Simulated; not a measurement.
# La2S3: field gradients as cell or settings change, part 4 of 4

Aim: follow the field gradients at the nuclei of La2S3 through further changes. The cell is a structure deposited in the COD. Its positions were relaxed in an earlier run. Planned: a check of hubbard; a check of n_extra_bands; a check of hubbard with ecutwfc; z stretched by +4 %.

DFT, r2SCAN, plane-wave PAW, default files, scalar-relativistic, as far as a step names no other. Earlier steps stand in the parts before.

### 5 Z stretched by +4 %

The input, input.yaml:

```yaml
crystal:
  lattice:
    - [7.66, 0.0, 0.0]
    - [0.0, 4.22, 0.0]
    - [0.0, 0.0, 16.588]
  atoms:
    - { symbol: La, position: [0.1476889947, 0.25, 0.2049067901] }
    - { symbol: La, position: [0.3523110053, 0.75, 0.7049067901] }
    - { symbol: La, position: [0.6476889947, 0.25, 0.2950932099] }
    - { symbol: La, position: [0.8523110053, 0.75, 0.7950932099] }
    - { symbol: La, position: [0.7639357419, 0.25, 0.5440996784] }
    - { symbol: La, position: [0.7360642581, 0.75, 0.0440996784] }
    - { symbol: La, position: [0.2639357419, 0.25, 0.9559003216] }
    - { symbol: La, position: [0.2360642581, 0.75, 0.4559003216] }
    - { symbol: S, position: [0.0138167973, 0.25, 0.3907708162] }
    - { symbol: S, position: [0.4861832027, 0.75, 0.8907708162] }
    - { symbol: S, position: [0.5138167973, 0.25, 0.1092291838] }
    - { symbol: S, position: [0.9861832027, 0.75, 0.6092291838] }
    - { symbol: S, position: [0.1463327411, 0.25, 0.7801557606] }
    - { symbol: S, position: [0.3536672589, 0.75, 0.2801557606] }
    - { symbol: S, position: [0.6463327411, 0.25, 0.7198442394] }
    - { symbol: S, position: [0.8536672589, 0.75, 0.2198442394] }
    - { symbol: S, position: [0.3708087941, 0.25, 0.5668137303] }
    - { symbol: S, position: [0.1291912059, 0.75, 0.0668137303] }
    - { symbol: S, position: [0.8708087941, 0.25, 0.9331862697] }
    - { symbol: S, position: [0.6291912059, 0.75, 0.4331862697] }
kpoints:
  mp_grid: { grid: [4, 7, 2] }
scf:
  occupations: { method: fermi_dirac, width: 0.02 }
hamiltonian:
  xc: r2scan
  pseudopotentials: { kind: paw }
output:
  forces: true
  stress: true
  populations: true
  efg:
    quadrupole_moments_barn: { La: 0.206, S: -0.0694 }
    contact_densities: true
```

The run is started by

```
> dft run input.yaml --threads 4 --pin off --max-ram 8192MiB --backend cpu --events-out ev --progress --plain --runs-dir out
```

What it wrote:

```text
Warning: RAYON_NUM_THREADS=4 ignored (pool sized by the plan → 4); use --threads N
La: projections on atomic orbitals take those of the free atom [Kr 4d10] 4f0 5s2 5p6 5d1 6s2, of charge +0.00 (hamiltonian.pseudopotentials.projection_atoms); the dataset's partial waves leave at most 1.9e-5 of an orbital's norm unspanned inside its sphere
La: output.efg is read without spin–orbit coupling, which moves field gradients at and beside such atoms by some per cent and up to a factor of two; PAW files take it under magnetization.noncollinear and magnetization.spin_orbit
Engine: dft, x86_64-unknown-linux-gnu
Pseudopotentials: kind: paw
Pseudopotential: La, paw, valence charge 11, recommended cutoff 500 eV (meta_gga), La.paw
Pseudopotential: S, paw, valence charge 6, recommended cutoff 500 eV (meta_gga), S.paw
Functional definition: r2SCAN
  parameter k0 = 0.174
  parameter k1 = 0.065
  parameter a1 = 4.9479
  exchange = r2scan_x(k0 = k0, k1 = k1, a1 = a1)
  correlation = r2scan_c
Crystal: 20 atoms, lattice volume = 536.210 Å³
Basis set: ecut = 500 eV, 13569 PW (Γ), exchange–correlation on 240×128×500 points (64 copies of the dense FFT grid, shifted against one another)
Bands: 100, of which v1, the nominal top of the filled ones, is band 80 counted from 1 (79 counted from 0)
Symmetry: 8 space group operations
Space group: Pnma (ITA 62), of the structure as read, at distance tolerance 8.1e-5 Å
k-points: 24 of 56
Non-local potential: La, projectors of the file, l = 0: 3, l = 1: 2, l = 2: 2, l = 3: 3
Non-local potential: S, projectors of the file, l = 0: 2, l = 1: 2, l = 2: 2
PAW form: soft (Blöchl's): semilocal exchange-correlation on the pseudo side does not see the compensation charge
PAW frozen core: La, regenerated for the run's functional (the file was generated under x = pbe(κ = 0.804, μ = 0.2195149727645171), c = pbe(β = 0.06672455060314922))
PAW frozen core: S, regenerated for the run's functional (the file was generated under x = pbe(κ = 0.804, μ = 0.2195149727645171), c = pbe(β = 0.06672455060314922))
PAW one-centre angular grid: La, 974 points (default); XC on 160 Gauss nodes
PAW one-centre angular grid: S, 302 points (default); XC on 160 Gauss nodes
Initial density: superposition of atomic densities (neutral atoms: chi_scale 0, normalization atom), corrected by the library's trained network
Initial wavefunctions: pseudopotential atomic-orbital guess
Functional: x = r2scan, c = r2scan; τ floored in thin density (d = 2e-4 eV/Å³)
SCF iter   1: F=—  HF=-61036.869323 eV  |F-HF|=—  |Δ(HF+E_count)|=         —  Δρ=8.44e-3  dr2=6.19e-1  dr2_τ=8.34e-2  ethr=1.77e-3  ⟨swp⟩=8.2  Hψ=11950  notcnv=0  defer=35
preconditioner: auto → Resta (q_TF=auto, 2.230 Å⁻¹)  ε∞=3.8  [insulator: Δε(μ)=1.590 eV  Ē_g=11.427 eV  σ=0.020 eV  W_gap=1.00  n_scr=96 (ndim 8)  ℏωp=19.2 eV  f_vac=0.001  D(μ)=0.00/eV (n_scr^D=0)  ε∞_Penn≈3.8]
SCF iter   2: F=—  HF=-61037.071926 eV  |F-HF|=—  |Δ(HF+E_count)|=   2.03e-1  Δρ=3.74e-3  dr2=8.77e-2  dr2_τ=5.61e-3  ethr=3.87e-4  ⟨swp⟩=4.8  Hψ=4867  notcnv=0  defer=366
SCF iter   3: F=—  HF=-61037.063059 eV  |F-HF|=—  |Δ(HF+E_count)|=   8.87e-3  Δρ=1.11e-3  dr2=4.67e-3  dr2_τ=1.82e-4  ethr=5.48e-5  ⟨swp⟩=5.7  Hψ=4407  notcnv=0  defer=366
SCF iter   4: F=—  HF=-61037.064733 eV  |F-HF|=—  |Δ(HF+E_count)|=   1.67e-3  Δρ=2.31e-4  dr2=5.03e-4  dr2_τ=1.36e-5  ethr=2.92e-6  ⟨swp⟩=3.0  Hψ=4164  notcnv=0  defer=366
SCF iter   5: F=—  HF=-61037.064720 eV  |F-HF|=—  |Δ(HF+E_count)|=   1.24e-5  Δρ=6.81e-5  dr2=3.88e-5  dr2_τ=1.01e-6  ethr=3.14e-7  ⟨swp⟩=2.0  Hψ=3005  notcnv=0  defer=366
SCF iter   6: F=—  HF=-61037.064558 eV  |F-HF|=—  |Δ(HF+E_count)|=   1.62e-4  Δρ=2.52e-5  dr2=6.58e-6  dr2_τ=2.25e-7  ethr=2.42e-8  ⟨swp⟩=2.0  Hψ=4114  notcnv=0  defer=366
SCF iter   7: F=—  HF=-61037.064557 eV  |F-HF|=—  |Δ(HF+E_count)|=   8.86e-7  Δρ=5.69e-6  dr2=2.58e-7  dr2_τ=8.96e-9  ethr=4.11e-9  ⟨swp⟩=2.0  Hψ=2916  notcnv=0  defer=366
SCF iter   8: F=-61037.064557 eV  HF=-61037.064557 eV  |F-HF|=6.53e-9  |Δ(HF+E_count)|=   7.33e-8  Δρ=1.81e-6  dr2=2.70e-8  dr2_τ=1.30e-9  ethr=6.25e-11  ⟨swp⟩=20.2  Hψ=15965  notcnv=0
SCF 1 converged in 8 iterations: F = -61037.064557 eV  dr2 = 2.70e-8
SCF converged after 8 iterations
Free energy (F): -61037.064557 eV
Harris-Foulkes:  -61037.064557 eV  (|F-HF|=6.53e-9)
Internal energy: -61037.064557 eV  (E = F + TS)
E sigma→0 (E₀):  -61037.064557 eV
Fermi energy:    8.184340 eV
--- Per-component energies (eV) ---
  E_band       = -495.724588
  E_kinetic    = 2792.317188
  E_local      = -4044.970427  (includes V_loc(G=0)·N_el)
  E_nonlocal   = 1093.665659
  E_hartree    = 1265.972822
  E_xc         = -2159.678028
  E_vxc        = -2415.268013  (∫ρ·V_xc dr)
  E_paw        = -50819.088443  (= ΣΔE_a)
  E_vpaw       = -570.077308  (= ΣTr[D̂ρ^β])
  E_aug_tail   = 0.000013  (compensation charges beyond the density's cutoff)
  E_vtau       = 116.660371  (kinetic-family band-sum trace: ∫τ·v_τ [+ j·A + Jᵃ·Aᵃ] dr)
  E_ewald      = -9164.514238
  E_core_change = -0.769102  (= ΣΔE_core)
  E_smearing   = -0.000000  (= −TS)
  E_closure    = 0.000000  (closes the sum)
  Σ components = -61037.064557   (vs F -61037.064557, Δ=0.00e0)
--- Forces (eV/Å), atoms counted from 1 ---
  atom   1  La     0.09662231     0.00000000    -0.16812351
  atom   2  La    -0.09662231     0.00000000    -0.16812351
  atom   3  La     0.09662231     0.00000000     0.16812351
  atom   4  La    -0.09662231     0.00000000     0.16812351
  atom   5  La    -0.05526440     0.00000000     0.00062136
  atom   6  La     0.05526440    -0.00000000     0.00062136
  atom   7  La    -0.05526440     0.00000000    -0.00062136
  atom   8  La     0.05526440    -0.00000000    -0.00062136
  atom   9  S      0.08596545     0.00000000     0.11943664
  atom  10  S     -0.08596545     0.00000000     0.11943664
  atom  11  S      0.08596545     0.00000000    -0.11943664
  atom  12  S     -0.08596545     0.00000000    -0.11943664
  atom  13  S      0.00085083     0.00000000     0.10334952
  atom  14  S     -0.00085083     0.00000000     0.10334952
  atom  15  S      0.00085083     0.00000000    -0.10334952
  atom  16  S     -0.00085083     0.00000000    -0.10334952
  atom  17  S      0.06157528     0.00000000     0.09716833
  atom  18  S     -0.06157528     0.00000000     0.09716833
  atom  19  S      0.06157528     0.00000000    -0.09716833
  atom  20  S     -0.06157528     0.00000000    -0.09716833
  max |Σ_I F_I| component: 6.94e-18 eV/Å
--- Stress (GPa, compression-positive) ---
       -2.926444       0.000000       0.000000
        0.000000      -3.692362       0.000000
        0.000000       0.000000      -5.282624
  P = ⅓ Tr σ = -3.9671 GPa (-39.671 kbar)
--- PAW observables at the nuclei: V_zz in 10²¹ V/m², potentials from the cell's mean, atoms counted from 1 ---
  atom   1  La V_zz =    -7.595282   η = 0.1524   by run symmetry: allowed   C_q = -37.8325 MHz
            electrostatic potential = -9871.376969 V   contact ρ = 2245793.789226 e/Å³
  atom   2  La V_zz =    -7.595282   η = 0.1524   by run symmetry: allowed   C_q = -37.8325 MHz
            electrostatic potential = -9871.376969 V   contact ρ = 2245793.789226 e/Å³
  atom   3  La V_zz =    -7.595282   η = 0.1524   by run symmetry: allowed   C_q = -37.8325 MHz
            electrostatic potential = -9871.376969 V   contact ρ = 2245793.789226 e/Å³
  atom   4  La V_zz =    -7.595282   η = 0.1524   by run symmetry: allowed   C_q = -37.8325 MHz
            electrostatic potential = -9871.376969 V   contact ρ = 2245793.789226 e/Å³
  atom   5  La V_zz =    -6.392833   η = 0.6272   by run symmetry: allowed   C_q = -31.8431 MHz
            electrostatic potential = -9871.922925 V   contact ρ = 2245797.698976 e/Å³
  atom   6  La V_zz =    -6.392833   η = 0.6272   by run symmetry: allowed   C_q = -31.8431 MHz
            electrostatic potential = -9871.922925 V   contact ρ = 2245797.698976 e/Å³
  atom   7  La V_zz =    -6.392833   η = 0.6272   by run symmetry: allowed   C_q = -31.8431 MHz
            electrostatic potential = -9871.922925 V   contact ρ = 2245797.698976 e/Å³
  atom   8  La V_zz =    -6.392833   η = 0.6272   by run symmetry: allowed   C_q = -31.8431 MHz
            electrostatic potential = -9871.922925 V   contact ρ = 2245797.698976 e/Å³
  atom   9  S  V_zz =    -4.050410   η = 0.3566   by run symmetry: allowed   C_q = +6.7969 MHz
            electrostatic potential = -1636.006557 V   contact ρ = 19736.329607 e/Å³
  atom  10  S  V_zz =    -4.050410   η = 0.3566   by run symmetry: allowed   C_q = +6.7969 MHz
            electrostatic potential = -1636.006557 V   contact ρ = 19736.329607 e/Å³
  atom  11  S  V_zz =    -4.050410   η = 0.3566   by run symmetry: allowed   C_q = +6.7969 MHz
            electrostatic potential = -1636.006557 V   contact ρ = 19736.329607 e/Å³
  atom  12  S  V_zz =    -4.050410   η = 0.3566   by run symmetry: allowed   C_q = +6.7969 MHz
            electrostatic potential = -1636.006557 V   contact ρ = 19736.329607 e/Å³
  atom  13  S  V_zz =    +3.028126   η = 0.7139   by run symmetry: allowed   C_q = -5.0815 MHz
            electrostatic potential = -1635.678620 V   contact ρ = 19736.106845 e/Å³
  atom  14  S  V_zz =    +3.028126   η = 0.7139   by run symmetry: allowed   C_q = -5.0815 MHz
            electrostatic potential = -1635.678620 V   contact ρ = 19736.106845 e/Å³
  atom  15  S  V_zz =    +3.028126   η = 0.7139   by run symmetry: allowed   C_q = -5.0815 MHz
            electrostatic potential = -1635.678620 V   contact ρ = 19736.106845 e/Å³
  atom  16  S  V_zz =    +3.028126   η = 0.7139   by run symmetry: allowed   C_q = -5.0815 MHz
            electrostatic potential = -1635.678620 V   contact ρ = 19736.106845 e/Å³
  atom  17  S  V_zz =    -2.555568   η = 0.6887   by run symmetry: allowed   C_q = +4.2885 MHz
            electrostatic potential = -1635.893916 V   contact ρ = 19736.323749 e/Å³
  atom  18  S  V_zz =    -2.555568   η = 0.6887   by run symmetry: allowed   C_q = +4.2885 MHz
            electrostatic potential = -1635.893916 V   contact ρ = 19736.323749 e/Å³
  atom  19  S  V_zz =    -2.555568   η = 0.6887   by run symmetry: allowed   C_q = +4.2885 MHz
            electrostatic potential = -1635.893916 V   contact ρ = 19736.323749 e/Å³
  atom  20  S  V_zz =    -2.555568   η = 0.6887   by run symmetry: allowed   C_q = +4.2885 MHz
            electrostatic potential = -1635.893916 V   contact ρ = 19736.323749 e/Å³
--- Band table (eV; the first three rows and the last of 24) ---
  k-point 0: bands = ["-25.5684", "-25.5682", "-25.5429", "-25.5428", "-25.1276", "-25.1274", "-25.1133", "-25.1132", "-9.2648", "-9.2624", "-9.0054", "-8.9510", "-8.9308", "-8.8738", "-8.7278", "-8.7121", "-8.6800", "-8.6775", "-8.6736", "-8.6324", "-8.6135", "-8.6131", "-8.5759", "-8.4662", "-8.4533", "-8.4308", "-8.3403", "-8.3397", "-8.3375", "-8.3342", "-8.2959", "-8.2957", "-4.6726", "-4.3765", "-4.1215", "-3.8168", "-3.7539", "-3.6793", "-3.6509", "-3.6290", "-3.5154", "-3.4317", "-3.2676", "-3.2242", "3.9782", "4.0629", "4.4416", "4.6680", "4.7126", "4.9661", "4.9665", "4.9820", "5.1905", "5.2513", "5.3328", "5.4148", "5.5234", "5.6719", "5.6726", "5.7681", "5.7888", "5.8119", "5.8665", "5.9161", "5.9209", "6.0712", "6.1984", "6.3074", "6.3284", "6.3554", "6.4273", "6.6175", "6.6290", "6.6617", "6.7169", "7.0382", "7.0393", "7.0446", "7.4094", "7.4390", "8.9018", "9.4247", "9.8221", "10.1684", "10.2829", "10.3524", "10.3738", "10.3943", "10.5113", "10.5822", "10.6074", "10.6145", "10.6241", "10.6371", "10.6385", "10.6459", "10.6783", "10.6843", "10.7391", "10.7454"]
  k-point 1: bands = ["-25.5683", "-25.5683", "-25.5428", "-25.5428", "-25.1275", "-25.1275", "-25.1132", "-25.1132", "-9.2632", "-9.2632", "-8.9726", "-8.9726", "-8.9186", "-8.9186", "-8.7183", "-8.7183", "-8.6787", "-8.6787", "-8.6492", "-8.6492", "-8.6133", "-8.6133", "-8.5091", "-8.5091", "-8.4494", "-8.4494", "-8.3386", "-8.3386", "-8.3370", "-8.3370", "-8.2958", "-8.2958", "-4.5596", "-4.5596", "-3.9435", "-3.9435", "-3.7030", "-3.7030", "-3.6439", "-3.6439", "-3.4793", "-3.4793", "-3.2403", "-3.2403", "3.9990", "3.9990", "4.5847", "4.5847", "4.9338", "4.9338", "4.9735", "4.9735", "5.0225", "5.0225", "5.5123", "5.5123", "5.5627", "5.5627", "5.6761", "5.6761", "5.7905", "5.7905", "5.9158", "5.9158", "6.0087", "6.0087", "6.1657", "6.1657", "6.3465", "6.3465", "6.5288", "6.5288", "6.6955", "6.6955", "7.0393", "7.0393", "7.0473", "7.0473", "7.2798", "7.2798", "9.1233", "9.1233", "10.0684", "10.0684", "10.2458", "10.2458", "10.4101", "10.4101", "10.5898", "10.5898", "10.6048", "10.6048", "10.6244", "10.6244", "10.6320", "10.6320", "10.6699", "10.6699", "10.7477", "10.7477"]
  k-point 2: bands = ["-25.5647", "-25.5645", "-25.5395", "-25.5395", "-25.1232", "-25.1231", "-25.1103", "-25.1103", "-9.2238", "-9.2206", "-8.9759", "-8.9290", "-8.9141", "-8.8656", "-8.8142", "-8.8048", "-8.7144", "-8.7021", "-8.7005", "-8.6865", "-8.6224", "-8.5980", "-8.5355", "-8.4658", "-8.4459", "-8.4348", "-8.4269", "-8.4203", "-8.3774", "-8.3744", "-8.3342", "-8.3315", "-4.4905", "-4.2363", "-4.0556", "-3.7892", "-3.7610", "-3.7167", "-3.6842", "-3.6048", "-3.5465", "-3.4665", "-3.3322", "-3.3087", "4.1924", "4.2641", "4.5217", "4.6429", "4.7598", "4.9362", "4.9891", "5.0053", "5.0479", "5.2407", "5.2886", "5.2889", "5.3333", "5.4056", "5.7463", "5.7555", "5.7659", "5.8543", "5.8740", "5.9299", "5.9908", "6.0323", "6.0586", "6.1173", "6.2515", "6.2847", "6.3764", "6.6146", "6.6375", "6.7114", "6.7967", "6.8513", "7.0082", "7.0642", "7.3093", "7.3133", "9.2044", "9.6450", "9.8718", "10.2684", "10.3486", "10.4051", "10.4154", "10.4602", "10.4669", "10.4882", "10.5476", "10.5489", "10.6308", "10.6400", "10.6530", "10.6809", "10.6867", "10.6925", "10.7047", "10.7393"]
  k-point 23: bands = ["-25.5378", "-25.5378", "-25.5378", "-25.5378", "-25.1025", "-25.1025", "-25.1014", "-25.1014", "-9.1117", "-9.1117", "-9.1100", "-9.1100", "-8.9511", "-8.9511", "-8.9466", "-8.9466", "-8.7850", "-8.7850", "-8.7629", "-8.7629", "-8.7341", "-8.7341", "-8.7210", "-8.7210", "-8.4078", "-8.4078", "-8.4054", "-8.4054", "-8.3732", "-8.3732", "-8.3543", "-8.3543", "-4.0504", "-4.0504", "-4.0334", "-4.0334", "-3.7612", "-3.7612", "-3.7549", "-3.7549", "-3.3593", "-3.3593", "-3.3502", "-3.3502", "4.3997", "4.3997", "4.4054", "4.4054", "4.6369", "4.6369", "4.8537", "4.8537", "4.9899", "4.9899", "4.9979", "4.9979", "5.3516", "5.3516", "5.4943", "5.4943", "5.7981", "5.7981", "5.8206", "5.8206", "6.0411", "6.0411", "6.0934", "6.0934", "6.3653", "6.3653", "6.4267", "6.4267", "6.6280", "6.6280", "6.6744", "6.6744", "7.0266", "7.0266", "7.2356", "7.2356", "9.9624", "9.9624", "10.1164", "10.1164", "10.5223", "10.5223", "10.5256", "10.5256", "10.6217", "10.6217", "10.6266", "10.6266", "10.6888", "10.6888", "10.7020", "10.7020", "10.7105", "10.7105", "10.7117", "10.7117"]
--- Löwdin populations: 20 sites ---
  site symbol       q [e]
     0     La     10.2683
     1     La     10.2683
     2     La     10.2683
     3     La     10.2683
     4     La     10.3059
     5     La     10.3059
     6     La     10.3059
     7     La     10.3059
     8      S      6.4730
     9      S      6.4730
    10      S      6.4730
    11      S      6.4730
    12      S      6.4051
    13      S      6.4051
    14      S      6.4051
    15      S      6.4051
    16      S      6.4497
    17      S      6.4497
    18      S      6.4497
    19      S      6.4497
  spilling = 0.002448 (of n_electrons = 160.000000)
```

It took 27 s on 4 threads of AMD EPYC 9R45 (Zen 5), shared host; peak memory 3.6 GiB.

The run ends with gap on the mesh 1.46 eV, largest force 0.194 eV/Å, pressure -4.0 GPa.

Against step 1 (V_zz in 10²¹ V/m²):

```
site          atoms  V_zz, r2SCAN relaxed  V_zz, changed cell  η, r2SCAN relaxed  η, changed cell
 La1     1, 2, 3, …                 -7.58               -7.60               0.48             0.15
 La5     5, 6, 7, …                 -4.95               -6.39               0.43             0.63
  S9   9, 10, 11, …                 -3.73               -4.05               0.20             0.36
 S13  13, 14, 15, …                  3.38                3.03               0.76             0.71
 S17  17, 18, 19, …                 -2.32               -2.56               0.98             0.69
```

The sizes of the gradients above 0.15 moved by 10 % in the median, 29 % at the site that moves most (small gradients counted from 0.15; La5, -4.95 to -6.39).

The atoms are carried along with the cell, so bond lengths change with it.

### 6 Spectra that follow from step 5

These are for the changed cell of step 5 (z stretched by +4 %, ions not relaxed; gap on the mesh 1.46 eV, largest force 0.194 eV/Å, pressure -4.0 GPa).

¹³⁹La (I = 7/2, Q = 206.0 mb) at 35.2 T, Larmor frequency 213.4 MHz. Second-order quadrupolar shifts of the central transition; chemical shifts are not computed, so all sites share one zero.

```
site  count  C_Q (MHz)     η  ν_Q (MHz)  δ_QIS (ppm)
 La1      4      -37.8  0.15       2.70        -80.8
 La5      4      -31.8  0.63       2.27        -64.3
```

¹³⁹La central transition, under fast magic-angle spinning:

kHz, intensity and a bar:
```
    -44.1          1 
    -40.6          4 #
    -37.1          5 #
    -33.7          6 #
    -30.2         14 ####
    -26.7         56 #################
    -23.3         61 ##################
    -19.8         60 ##################
    -16.3         94 ############################
    -12.9         93 ############################
     -9.4        100 ##############################
     -5.9         76 #######################
     -2.5         27 ########
      1.0          2
```

### 7 Results

This closing draws on all 4 parts.

| quantity | value |
| --- | --- |
| state (step 1) | gap on the mesh 1.39 eV, largest force 0.004 eV/Å, pressure -1.5 GPa |
| V_zz by site, step 1 (10²¹ V/m²) | La1 -7.58, La5 -4.95, S9 -3.73, S13 3.38, S17 -2.32 |
| largest C_Q in size, step 1 | 37.7 MHz, ¹³⁹La at La1 |
| step 2 (hamiltonian.hubbard changed) against step 1 | 0.0 % in the median, 0.2 % at the site that moves most (small gradients counted from 0.15; S17, -2.324 to -2.328) |
| step 3 (scf.n_extra_bands = 1) against step 1 | less than 0.1 % at any site |
| step 4 (hamiltonian.hubbard changed, basis.ecutwfc = 450 eV) against step 1 | 5 % in the median, 12 % at the site that moves most (small gradients counted from 0.15; S13, 3.38 to 3.78), with a change of sign at S17 (η is near 1 before and after, so this only swaps two nearly equal components) |
| step 5 (z stretched by +4 %) against step 1 | 10 % in the median, 29 % at the site that moves most (small gradients counted from 0.15; La5, -4.95 to -6.39) |

The largest gradient sits at La1 (8 S at 2.90–3.19 Å). Against step 1, step 5 (z stretched by +4 %) moves the gradients by up to 29 % at the worst site (10 % in the median). For step 5: at 35.2 T the ¹³⁹La line of the largest coupling listed spans about 39 kHz under magic-angle spinning and 100 kHz static, from the quadrupolar part alone (no shift anisotropy). The gap, too, lacks spin–orbit coupling.
